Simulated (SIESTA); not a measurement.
## Ge2W under changes of volume

One of the cells (15.049 Å³/atom); the others are scaled copies at fixed shape and fractional positions:

```
W Ge
1.0
    -1.66000    1.66000    4.09600
     1.66000   -1.66000    4.09600
     1.66000    1.66000   -4.09600
W Ge
1 2
Direct
  0.00000 0.00000 0.00000
  0.66670 0.66670 0.00000
  0.33330 0.33330 0.00000
```

```yaml
Program: SIESTA 5.4.2
Functional: PBEsol
Potentials_or_basis: PseudoDojo 0.4 standard (PBEsol files)
Basis: DZP (energy shift 0.003 Ry; two zetas on semicore shells)
Grid_cutoff: 800 Ry
Energy_shift: 0.003 Ry
k_mesh: 11 × 11 × 11
Occupations: fermi-dirac, width 0.05 eV
Spin: no spin polarisation
```

| volume (Å³/atom) | energy over the lowest point (meV/atom) | pressure (GPa) | largest force (eV/Å) |
| --- | --- | --- | --- |
| 14.146 | 37.94 | 14.9 | 0.452 |
| 14.447 | 16.58 | 9.2 | 0.490 |
| 14.748 | 4.28 | 4.3 | 0.521 |
| 15.049 | 0.00 | 0.5 | 0.559 |
| 15.350 | 3.36 | -3.3 | 0.594 |
| 15.651 | 13.21 | -6.9 | 0.616 |
| 15.952 | ? | ? | ? |

Task: What does the run at 15.952 Å³/atom give?

Result: Energy over the lowest point 29.03 meV/atom; pressure -9.7 GPa; largest force 0.639 eV/Å.

Worked out: A Birch-Murnaghan fit of order 3 (a polynomial in V^(-2/3)) to the other rows has its minimum at 15.06 Å³/atom with B0 = V·E''(V) = 196 GPa and B' = 4.0 at fixed shape and positions, which overstates the stiffness. It gives 29.22 meV/atom at 15.952 Å³/atom, against the run's 29.03, and -dE/dV = -10.0 GPa, against -9.7.

Energies are extrapolated to zero smearing.

Caveats: short orbitals over semicore shells can move pressures by several GPa; the cell's inner coordinates are idealised or old, which leaves forces on the atoms; the basis of atomic orbitals isn't converged, which shifts pressures, moduli and gaps.

Timing: 6 of the runs behind this (PBEsol single point; inputs of 3 atoms) took 3.1 to 3.6 min of wall time each (median 3.2 min), on one thread of Arm Neoverse V2. Launch command of the longest: `siesta < Ge2W.fdf > Ge2W.out 2>&1`. The hosts were shared, so the times are rough.
